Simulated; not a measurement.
**C9H18: one molecule under many settings**

How do the results and run time of C9H18 respond when the settings are drawn wide?

Program: an electronic-structure code, Gaussian basis. Level of theory: the settings change from run to run. These are calculated values, not measurements.

### 1 The molecule

An earlier PBE0-D4 in a triple-zeta def2 set relaxation fixed the geometry.

SMILES `CCCC1CCCCC1`, 27 atoms, charge 0, spin multiplicity 1.

Atoms are counted from 1 here; the program's logs count them from 0.

Bond lengths: C1–C2 1.519 Å, C1–H10 1.094 Å, C1–H11 1.093 Å, C1–H12 1.094 Å, C2–C3 1.520 Å, C2–H13 1.095 Å, C2–H14 1.097 Å, C3–C4 1.528 Å, C3–H15 1.097 Å, C3–H16 1.096 Å, C4–C5 1.530 Å, C4–C9 1.531 Å, C4–H17 1.098 Å, C5–C6 1.524 Å, C5–H18 1.097 Å, C5–H19 1.095 Å, C6–C7 1.523 Å, C6–H20 1.096 Å and more. Angles: C2–C1–H10 111.1°, C2–C1–H11 111.7°, C2–C1–H12 111.0°, H10–C1–H11 107.7°, H10–C1–H12 107.4°, H11–C1–H12 107.7°, C1–C2–C3 112.6°, C1–C2–H13 109.2°, C1–C2–H14 109.7°, C3–C2–H13 110.0°, C3–C2–H14 109.2°, H13–C2–H14 106.0°, C2–C3–C4 114.7°, C2–C3–H15 108.6°, C2–C3–H16 108.9°, C4–C3–H15 108.1°, C4–C3–H16 110.6°, H15–C3–H16 105.6° and more.

### 2 B3LYP5/aug-pcseg-2

This run has coordinates scaled by 0.92.

in.yaml reads:

```yaml
crystal:
  periodic: [false, false, false]
  atoms:
    - {symbol: C, position_ang: [-1.584354, -2.824331, -0.015146]}
    - {symbol: C, position_ang: [-0.612984, -1.975542, -0.552688]}
    - {symbol: C, position_ang: [-0.853868, -0.629535, -0.258623]}
    - {symbol: C, position_ang: [0.033955, 0.273646, -0.869276]}
    - {symbol: C, position_ang: [-0.364997, 1.608772, -0.669000]}
    - {symbol: C, position_ang: [-0.169714, 2.041714, 0.650237]}
    - {symbol: C, position_ang: [1.160000, 1.860856, 1.052331]}
    - {symbol: C, position_ang: [1.571730, 0.533988, 0.871413]}
    - {symbol: C, position_ang: [1.369954, 0.118743, -0.451775]}
    - {symbol: H, position_ang: [-2.498426, -2.601499, -0.372075]}
    - {symbol: H, position_ang: [-1.397241, -3.787545, -0.232965]}
    - {symbol: H, position_ang: [-1.623546, -2.739996, 0.986913]}
    - {symbol: H, position_ang: [0.292483, -2.247114, -0.205194]}
    - {symbol: H, position_ang: [-0.574415, -2.094372, -1.553833]}
    - {symbol: H, position_ang: [-1.790289, -0.397328, -0.556149]}
    - {symbol: H, position_ang: [-0.849833, -0.508213, 0.741988]}
    - {symbol: H, position_ang: [-0.000604, 0.088464, -1.861555]}
    - {symbol: H, position_ang: [0.171071, 2.201868, -1.285028]}
    - {symbol: H, position_ang: [-1.330713, 1.720047, -0.933656]}
    - {symbol: H, position_ang: [-0.779227, 1.533076, 1.271849]}
    - {symbol: H, position_ang: [-0.430037, 3.010577, 0.733700]}
    - {symbol: H, position_ang: [1.754611, 2.465653, 0.504102]}
    - {symbol: H, position_ang: [1.277304, 2.138279, 2.012896]}
    - {symbol: H, position_ang: [1.059709, -0.064523, 1.501533]}
    - {symbol: H, position_ang: [2.542777, 0.433728, 1.117049]}
    - {symbol: H, position_ang: [1.669978, -0.833997, -0.570869]}
    - {symbol: H, position_ang: [1.956677, 0.674594, -1.056178]}
basis:
  gaussian: {orbitals: aug-pcseg-2}
hamiltonian: {xc: {name: B3LYP5}}
output: {forces: true}
```

Launch:

```console
dft run in.yaml --threads 4 --pin off --events-out ev --progress --plain --max-ram 66560MiB --backend cuda --devices 0, --max-vram 37GiB
```

Output, cut to the lines that bear on the results:

```text
Functional definition: B3LYP5
  name "B3LYP5"
  cite "Stephens, Devlin, Chabalowski & Frisch, J. Phys. Chem. 98, 11623 (1994) doi:10.1021/j100096a001"
  cite "Becke, Phys. Rev. A 38, 3098 (1988) doi:10.1103/PhysRevA.38.3098"
  cite "Lee, Yang & Parr, Phys. Rev. B 37, 785 (1988) doi:10.1103/PhysRevB.37.785"
  cite "Vosko, Wilk & Nusair, Can. J. Phys. 58, 1200 (1980) doi:10.1139/p80-159"
[...]
2934 factors; their error is unknown
[...]
mean field -9618.82595470 eV, -353.4853339607 hartree, gradient 4.6e-5 eV, S^2 0.000000; 0 other end points of the search recorded, 14 dependent functions left out
[...]
reference -9618.82635538 eV, -353.4853486857 hartree; 36, 36 occupied and 778, 778 virtual orbitals, 2934 factors
Total energy: -9618.82635538 eV, -353.4853486857 hartree
Atom 0 at    -1.584354    -2.824331    -0.015146 Å, force    -0.613520    -0.906522     0.295415 eV/Å
Atom 1 at    -0.612984    -1.975542    -0.552688 Å, force     0.618899    -0.476330    -0.405563 eV/Å
Atom 2 at    -0.853868    -0.629535    -0.258623 Å, force    -0.515540     0.212137     0.342321 eV/Å
Atom 3 at     0.033955     0.273646    -0.869276 Å, force    -0.145799    -0.131875    -0.929803 eV/Å
Atom 4 at    -0.364997     1.608772    -0.669000 Å, force    -0.750627     0.777010    -0.949493 eV/Å
Atom 5 at    -0.169714     2.041714     0.650237 Å, force    -0.927183     0.915246     0.664402 eV/Å
[...]
Atom 11 at    -1.623546    -2.739996     0.986913 Å, force    -0.247118     0.209461     3.688770 eV/Å
Atom 12 at     0.292483    -2.247114    -0.205194 Å, force     3.317942    -1.059783     1.143653 eV/Å
Atom 13 at    -0.574415    -2.094372    -1.553833 Å, force     0.265465    -0.477819    -3.658892 eV/Å
Atom 14 at    -1.790289    -0.397328    -0.556149 Å, force    -3.439759     0.839239    -0.956763 eV/Å
Atom 15 at    -0.849833    -0.508213     0.741988 Å, force    -0.157648     0.410605     3.585209 eV/Å
Atom 16 at    -0.000604     0.088464    -1.861555 Å, force    -0.155493    -0.693006    -3.627376 eV/Å
Atom 17 at     0.171071     2.201868    -1.285028 Å, force     1.828700     2.247540    -2.301005 eV/Å
Atom 18 at    -1.330713     1.720047    -0.933656 Å, force    -3.501816     0.514291    -1.095590 eV/Å
Atom 19 at    -0.779227     1.533076     1.271849 Å, force    -2.285050    -1.683162     2.326788 eV/Å
Atom 20 at    -0.430037     3.010577     0.733700 Å, force    -1.079106     3.537828     0.417353 eV/Å
Atom 21 at     1.754611     2.465653     0.504102 Å, force     2.219521     2.278541    -1.881649 eV/Å
Atom 22 at     1.277304     2.138279     2.012896 Å, force     0.539405     1.143757     3.510427 eV/Å
Atom 23 at     1.059709    -0.064523     1.501533 Å, force    -1.699634    -2.207679     2.389494 eV/Å
Atom 24 at     2.542777     0.433728     1.117049 Å, force     3.546733    -0.479049     1.024094 eV/Å
Atom 25 at     1.669978    -0.833997    -0.570869 Å, force     1.252641    -3.407485    -0.551773 eV/Å
Atom 26 at     1.956677     0.674594    -1.056178 Å, force     2.237541     1.901278    -2.233369 eV/Å
Dipole moment:     0.017275    -0.000821    -0.010280 e Å
```

It took 16 s on 1 × H100 (card shared with other runs) with 4 threads of AMD EPYC 7R13, shared host.

Largest force 3.731 eV/Å, dipole 0.10 D.

### 3 B3LYP5/x2c-TZVPPall

Options: charge +1, multiplicity 2.

in.yaml reads:

```yaml
crystal:
  periodic: [false, false, false]
  atoms:
    - {symbol: C, position_ang: [-1.722124, -3.069924, -0.016463]}
    - {symbol: C, position_ang: [-0.666287, -2.147329, -0.600747]}
    - {symbol: C, position_ang: [-0.928117, -0.684277, -0.281112]}
    - {symbol: C, position_ang: [0.036907, 0.297441, -0.944866]}
    - {symbol: C, position_ang: [-0.396736, 1.748665, -0.727174]}
    - {symbol: C, position_ang: [-0.184472, 2.219255, 0.706779]}
    - {symbol: C, position_ang: [1.260869, 2.022669, 1.143838]}
    - {symbol: C, position_ang: [1.708402, 0.580422, 0.947189]}
    - {symbol: C, position_ang: [1.489080, 0.129069, -0.491060]}
    - {symbol: H, position_ang: [-2.715680, -2.827716, -0.404430]}
    - {symbol: H, position_ang: [-1.518741, -4.116897, -0.253223]}
    - {symbol: H, position_ang: [-1.764724, -2.978256, 1.072732]}
    - {symbol: H, position_ang: [0.317916, -2.442515, -0.223037]}
    - {symbol: H, position_ang: [-0.624364, -2.276491, -1.688949]}
    - {symbol: H, position_ang: [-1.945966, -0.431879, -0.604509]}
    - {symbol: H, position_ang: [-0.923731, -0.552405, 0.806508]}
    - {symbol: H, position_ang: [-0.000657, 0.096156, -2.023429]}
    - {symbol: H, position_ang: [0.185947, 2.393335, -1.396770]}
    - {symbol: H, position_ang: [-1.446427, 1.869616, -1.014843]}
    - {symbol: H, position_ang: [-0.846986, 1.666387, 1.382445]}
    - {symbol: H, position_ang: [-0.467432, 3.272367, 0.797500]}
    - {symbol: H, position_ang: [1.907186, 2.680057, 0.547937]}
    - {symbol: H, position_ang: [1.388374, 2.324216, 2.187930]}
    - {symbol: H, position_ang: [1.151858, -0.070134, 1.632101]}
    - {symbol: H, position_ang: [2.763888, 0.471443, 1.214184]}
    - {symbol: H, position_ang: [1.815193, -0.906518, -0.620510]}
    - {symbol: H, position_ang: [2.126823, 0.733255, -1.148020]}
basis:
  gaussian: {orbitals: x2c-TZVPPall}
total_charge: 1
magnetization: {spin_polarized: true, initial_magnetization: 1}
hamiltonian: {xc: {name: B3LYP5}}
```

Same command.

Output, cut to the lines that bear on the results:

```text
Functional definition: B3LYP5
  name "B3LYP5"
  cite "Stephens, Devlin, Chabalowski & Frisch, J. Phys. Chem. 98, 11623 (1994) doi:10.1021/j100096a001"
  cite "Becke, Phys. Rev. A 38, 3098 (1988) doi:10.1103/PhysRevA.38.3098"
  cite "Lee, Yang & Parr, Phys. Rev. B 37, 785 (1988) doi:10.1103/PhysRevB.37.785"
  cite "Vosko, Wilk & Nusair, Can. J. Phys. 58, 1200 (1980) doi:10.1139/p80-159"
[...]
2682 factors; their error is unknown
[...]
mean field -9618.43700386 eV, -353.4710402810 hartree, gradient 8.8e-6 eV, S^2 0.751938; 10 other end points of the search recorded, 0 dependent functions left out
reference -9618.43735321 eV, -353.4710531193 hartree; 36, 35 occupied and 495, 496 virtual orbitals, 2682 factors
Total energy: -9618.43735321 eV, -353.4710531193 hartree
Relativity: scalar
```

Run time: 27 s. Hardware: 1 × H100 (card shared with other runs) with 4 threads of AMD EPYC 7R13, shared host.

⟨S²⟩ 0.752.

### 4 BLYP/6-31G

Options: atoms shaken by 0.15 Å, D3(BJ) dispersion, high accuracy.

in.yaml reads:

```yaml
crystal:
  periodic: [false, false, false]
  atoms:
    - {symbol: C, position_ang: [-1.577569, -3.235212, -0.020195]}
    - {symbol: C, position_ang: [-0.481820, -1.874446, -0.701639]}
    - {symbol: C, position_ang: [-0.920667, -0.639393, -0.003679]}
    - {symbol: C, position_ang: [-0.109003, 0.248741, -0.977706]}
    - {symbol: C, position_ang: [-0.473352, 1.415734, -0.767830]}
    - {symbol: C, position_ang: [0.082630, 2.298725, 0.853955]}
    - {symbol: C, position_ang: [1.428749, 2.040156, 0.937584]}
    - {symbol: C, position_ang: [1.753858, 0.432638, 1.128083]}
    - {symbol: C, position_ang: [1.413960, 0.293208, -0.771638]}
    - {symbol: H, position_ang: [-2.730005, -2.701725, -0.538673]}
    - {symbol: H, position_ang: [-1.496290, -3.923154, -0.417607]}
    - {symbol: H, position_ang: [-1.550061, -3.114521, 1.141220]}
    - {symbol: H, position_ang: [0.406069, -2.501677, -0.276790]}
    - {symbol: H, position_ang: [-0.757909, -2.466613, -1.870458]}
    - {symbol: H, position_ang: [-1.986612, -0.307614, -0.740191]}
    - {symbol: H, position_ang: [-0.921476, -0.599091, 0.886105]}
    - {symbol: H, position_ang: [-0.007622, 0.092209, -1.859338]}
    - {symbol: H, position_ang: [0.429308, 2.371908, -1.535587]}
    - {symbol: H, position_ang: [-1.378642, 2.017419, -1.091363]}
    - {symbol: H, position_ang: [-0.796759, 1.646725, 1.254433]}
    - {symbol: H, position_ang: [-0.610690, 3.434980, 0.601804]}
    - {symbol: H, position_ang: [2.080930, 2.531994, 0.526845]}
    - {symbol: H, position_ang: [1.506917, 2.396627, 2.298030]}
    - {symbol: H, position_ang: [1.272334, 0.267725, 1.684218]}
    - {symbol: H, position_ang: [2.924799, 0.676106, 0.983685]}
    - {symbol: H, position_ang: [1.994002, -1.127253, -0.550360]}
    - {symbol: H, position_ang: [2.428263, 0.452566, -1.028798]}
basis:
  gaussian: {orbitals: 6-31G}
hamiltonian: {xc: {name: BLYP}, dispersion: d3bj}
accuracy: high
output: {forces: true}
```

Launch:

```console
dft run in.yaml --threads 4 --pin off --events-out ev --progress --plain --max-ram 66560MiB --backend cpu
```

Output, cut to the lines that bear on the results:

```text
Functional definition: BLYP
  name "BLYP"
  cite "Becke, Phys. Rev. A 38, 3098 (1988) doi:10.1103/PhysRevA.38.3098"
  cite "Lee, Yang & Parr, Phys. Rev. B 37, 785 (1988) doi:10.1103/PhysRevB.37.785"
[...]
3384 factors; integrals over basis functions are off by at most 1.3e-8 eV
[...]
mean field -9590.62672209 eV, -352.4490312766 hartree, gradient 3.6e-8 eV, S^2 0.000000; 0 other end points of the search recorded, 0 dependent functions left out
[...]
reference -9590.62679740 eV, -352.4490340442 hartree; 36, 36 occupied and 81, 81 virtual orbitals, 3384 factors
Total energy: -9592.29276569 eV, -352.5102572496 hartree
Atom 0 at    -1.577569    -3.235212    -0.020195 Å, force    -5.457380    26.242200    11.829367 eV/Å
Atom 1 at    -0.481820    -1.874446    -0.701639 Å, force    -1.908508   -10.309122     0.883375 eV/Å
[...]
Atom 17 at     0.429308     2.371908    -1.535587 Å, force    -1.863667    -1.933139     1.029014 eV/Å
Atom 18 at    -1.378642     2.017419    -1.091363 Å, force     0.165872    -1.559294     0.490621 eV/Å
Atom 19 at    -0.796759     1.646725     1.254433 Å, force     2.097858     1.089789     1.258021 eV/Å
Atom 20 at    -0.610690     3.434980     0.601804 Å, force     2.712041    -2.657631     0.892806 eV/Å
Atom 21 at     2.080930     2.531994     0.526845 Å, force     7.101863     5.592659    -5.128210 eV/Å
Atom 22 at     1.506917     2.396627     2.298030 Å, force     0.834823    -0.105950    -2.317234 eV/Å
Atom 23 at     1.272334     0.267725     1.684218 Å, force   -21.105716    -9.517503    25.491445 eV/Å
Atom 24 at     2.924799     0.676106     0.983685 Å, force    -2.229683    -2.197565     1.656354 eV/Å
Atom 25 at     1.994002    -1.127253    -0.550360 Å, force    -1.807064     2.417602    -1.114664 eV/Å
Atom 26 at     2.428263     0.452566    -1.028798 Å, force     0.367227     1.795878    -1.775256 eV/Å
Dipole moment:     0.021661    -0.113332    -0.069598 e Å
```

Run time: 9 s. Hardware: 4 threads of AMD EPYC 7R13, shared host.

Largest force 41.220 eV/Å, dipole 0.65 D.

### 5 B2PLYP/aug-cc-pVTZ

Options: atoms shaken by 0.08 Å.

in.yaml reads:

```yaml
crystal:
  periodic: [false, false, false]
  atoms:
    - {symbol: C, position_ang: [-1.790710, -2.978606, -0.000425]}
    - {symbol: C, position_ang: [-0.663606, -2.275177, -0.686910]}
    - {symbol: C, position_ang: [-0.833555, -0.737397, -0.154501]}
    - {symbol: C, position_ang: [0.032263, 0.359693, -0.959524]}
    - {symbol: C, position_ang: [-0.289749, 1.643030, -0.823508]}
    - {symbol: C, position_ang: [-0.273157, 2.143773, 0.694032]}
    - {symbol: C, position_ang: [1.197053, 2.008874, 1.207334]}
    - {symbol: C, position_ang: [1.801706, 0.544933, 0.874909]}
    - {symbol: C, position_ang: [1.487189, 0.193914, -0.533165]}
    - {symbol: H, position_ang: [-2.756825, -2.916866, -0.413997]}
    - {symbol: H, position_ang: [-1.627180, -4.081991, -0.221301]}
    - {symbol: H, position_ang: [-1.752369, -2.918996, 1.102944]}
    - {symbol: H, position_ang: [0.291012, -2.433322, -0.233818]}
    - {symbol: H, position_ang: [-0.641668, -2.247622, -1.562857]}
    - {symbol: H, position_ang: [-1.863797, -0.469160, -0.477558]}
    - {symbol: H, position_ang: [-0.949181, -0.566269, 0.790707]}
    - {symbol: H, position_ang: [0.003463, 0.040243, -2.000013]}
    - {symbol: H, position_ang: [0.180491, 2.283855, -1.510341]}
    - {symbol: H, position_ang: [-1.525389, 1.839995, -1.032507]}
    - {symbol: H, position_ang: [-0.795885, 1.576704, 1.487127]}
    - {symbol: H, position_ang: [-0.523405, 3.156961, 0.842583]}
    - {symbol: H, position_ang: [1.999083, 2.682722, 0.571124]}
    - {symbol: H, position_ang: [1.400549, 2.243990, 2.096092]}
    - {symbol: H, position_ang: [1.213945, -0.045989, 1.631228]}
    - {symbol: H, position_ang: [2.914371, 0.501517, 1.112103]}
    - {symbol: H, position_ang: [1.782014, -0.812048, -0.590713]}
    - {symbol: H, position_ang: [2.036598, 0.693703, -1.109129]}
basis:
  gaussian: {orbitals: aug-cc-pVTZ}
hamiltonian: {xc: {name: B2PLYP}}
output: {forces: true}
```

Launch:

```console
dft run in.yaml --threads 4 --pin off --events-out ev --progress --plain --max-ram 66560MiB --backend cuda --devices 0, --max-vram 37GiB
```

Output, cut to the lines that bear on the results:

```text
Functional definition: B2PLYP
  name "B2PLYP"
  cite "Grimme, J. Chem. Phys. 124, 034108 (2006) doi:10.1063/1.2148954"
  cite "Becke, Phys. Rev. A 38, 3098 (1988) doi:10.1103/PhysRevA.38.3098"
  cite "Lee, Yang & Parr, Phys. Rev. B 37, 785 (1988) doi:10.1103/PhysRevB.37.785"
[...]
4602 factors; integrals over basis functions are off by at most 1.2e-3 eV
[...]
mean field -9601.87273878 eV, -352.8623147670 hartree, gradient 5.8e-6 eV, S^2 0.000000; 0 other end points of the search recorded, 0 dependent functions left out
9 core orbitals not correlated: weight in the atoms' cores, before any rotation towards them, 1.000 or more for the frozen orbitals, at most 0.000 for the correlated occupied ones
reference -9601.87301629 eV, -352.8623249655 hartree; 27, 27 occupied and 792, 792 virtual orbitals, 4602 factors
second order -52.71544431 eV of doubles, -0.00000000 eV of singles
[...]
Atom 17 at     0.180491     2.283855    -1.510341 Å, force     0.907104     1.179525    -0.445861 eV/Å
Atom 18 at    -1.525389     1.839995    -1.032507 Å, force     2.950631    -0.610836    -0.106166 eV/Å
Atom 19 at    -0.795885     1.576704     1.487127 Å, force    -0.593576    -0.141109    -1.168989 eV/Å
Atom 20 at    -0.523405     3.156961     0.842583 Å, force    -0.677530     1.186479    -0.339094 eV/Å
Atom 21 at     1.999083     2.682722     0.571124 Å, force    -2.244316    -0.917728     1.189806 eV/Å
Atom 22 at     1.400549     2.243990     2.096092 Å, force     0.954036     1.813742     7.346051 eV/Å
Atom 23 at     1.213945    -0.045989     1.631228 Å, force     0.941521    -0.325730    -0.848358 eV/Å
Atom 24 at     2.914371     0.501517     1.112103 Å, force    -1.480523     0.005066    -0.252711 eV/Å
Atom 25 at     1.782014    -0.812048    -0.590713 Å, force     0.312711    -1.590069    -0.749282 eV/Å
Atom 26 at     2.036598     0.693703    -1.109129 Å, force     4.638318     4.171633    -4.807693 eV/Å
Dipole moment:     0.020153    -0.041500    -0.017982 e Å
```

Run time: 42 s. Hardware: 1 × H100 (card shared with other runs) with 4 threads of AMD EPYC 7R13, shared host; peak host memory 13 GiB.

Largest force 15.907 eV/Å, dipole 0.24 D.

### 6 rPW86-PBE/STO-3G

Options: multiplicity 3.

in.yaml reads:

```yaml
crystal:
  periodic: [false, false, false]
  atoms:
    - {symbol: C, position_ang: [-1.722124, -3.069924, -0.016463]}
    - {symbol: C, position_ang: [-0.666287, -2.147329, -0.600747]}
    - {symbol: C, position_ang: [-0.928117, -0.684277, -0.281112]}
    - {symbol: C, position_ang: [0.036907, 0.297441, -0.944866]}
    - {symbol: C, position_ang: [-0.396736, 1.748665, -0.727174]}
    - {symbol: C, position_ang: [-0.184472, 2.219255, 0.706779]}
    - {symbol: C, position_ang: [1.260869, 2.022669, 1.143838]}
    - {symbol: C, position_ang: [1.708402, 0.580422, 0.947189]}
    - {symbol: C, position_ang: [1.489080, 0.129069, -0.491060]}
    - {symbol: H, position_ang: [-2.715680, -2.827716, -0.404430]}
    - {symbol: H, position_ang: [-1.518741, -4.116897, -0.253223]}
    - {symbol: H, position_ang: [-1.764724, -2.978256, 1.072732]}
    - {symbol: H, position_ang: [0.317916, -2.442515, -0.223037]}
    - {symbol: H, position_ang: [-0.624364, -2.276491, -1.688949]}
    - {symbol: H, position_ang: [-1.945966, -0.431879, -0.604509]}
    - {symbol: H, position_ang: [-0.923731, -0.552405, 0.806508]}
    - {symbol: H, position_ang: [-0.000657, 0.096156, -2.023429]}
    - {symbol: H, position_ang: [0.185947, 2.393335, -1.396770]}
    - {symbol: H, position_ang: [-1.446427, 1.869616, -1.014843]}
    - {symbol: H, position_ang: [-0.846986, 1.666387, 1.382445]}
    - {symbol: H, position_ang: [-0.467432, 3.272367, 0.797500]}
    - {symbol: H, position_ang: [1.907186, 2.680057, 0.547937]}
    - {symbol: H, position_ang: [1.388374, 2.324216, 2.187930]}
    - {symbol: H, position_ang: [1.151858, -0.070134, 1.632101]}
    - {symbol: H, position_ang: [2.763888, 0.471443, 1.214184]}
    - {symbol: H, position_ang: [1.815193, -0.906518, -0.620510]}
    - {symbol: H, position_ang: [2.126823, 0.733255, -1.148020]}
basis:
  gaussian: {orbitals: STO-3G}
magnetization: {spin_polarized: true, initial_magnetization: 2}
hamiltonian: {xc: {name: rPW86-PBE}}
output: {forces: true}
```

Launch:

```console
dft run in.yaml --threads 4 --pin off --events-out ev --progress --plain --max-ram 66560MiB --backend cpu
```

Output, cut to the lines that bear on the results:

```text
Functional definition: rPW86-PBE
  name "rPW86-PBE"
  cite "Murray, Lee & Langreth, J. Chem. Theory Comput. 5, 2754 (2009) doi:10.1021/ct900365q"
  cite "Perdew, Burke & Ernzerhof, Phys. Rev. Lett. 77, 3865 (1996) doi:10.1103/PhysRevLett.77.3865"
  parent pbe
[...]
911 factors; integrals over basis functions are off by at most 6.4e-5 eV
[...]
mean field -9521.54936703 eV, -349.9104853004 hartree, gradient 2.3e-6 eV, S^2 2.002175; 16 other end points of the search recorded, 0 dependent functions left out
[...]
reference -9521.54947433 eV, -349.9104892437 hartree; 37, 35 occupied and 26, 28 virtual orbitals, 911 factors
Total energy: -9521.54947433 eV, -349.9104892437 hartree
Atom 0 at    -1.722124    -3.069924    -0.016463 Å, force    -1.014865    -0.822620     0.043551 eV/Å
Atom 1 at    -0.666287    -2.147329    -0.600747 Å, force     0.550060     0.516967     0.941083 eV/Å
[...]
Atom 17 at     0.185947     2.393335    -1.396770 Å, force     1.562720     2.182508    -1.354877 eV/Å
Atom 18 at    -1.446427     1.869616    -1.014843 Å, force    -0.752448    -0.046079    -0.242253 eV/Å
Atom 19 at    -0.846986     1.666387     1.382445 Å, force    -1.507352    -1.209260     0.721282 eV/Å
Atom 20 at    -0.467432     3.272367     0.797500 Å, force    -0.189104     0.794178     0.369383 eV/Å
Atom 21 at     1.907186     2.680057     0.547937 Å, force     1.175216     1.123532    -0.654496 eV/Å
Atom 22 at     1.388374     2.324216     2.187930 Å, force     0.295288     0.802067     1.462861 eV/Å
Atom 23 at     1.151858    -0.070134     1.632101 Å, force    -1.261662    -1.337843     0.717117 eV/Å
Atom 24 at     2.763888     0.471443     1.214184 Å, force     0.882708    -0.028861     0.116627 eV/Å
Atom 25 at     1.815193    -0.906518    -0.620510 Å, force     0.116641    -0.759491    -0.454203 eV/Å
Atom 26 at     2.126823     0.733255    -1.148020 Å, force     2.078945     1.297073    -1.040300 eV/Å
Dipole moment:     0.015442     0.082548     0.040055 e Å
```

Run time: 33 s. Hardware: 4 threads of AMD EPYC 7R13, shared host.

Largest force 9.265 eV/Å, dipole 0.45 D, ⟨S²⟩ 2.002.

(Continued in part 2 of 2.)
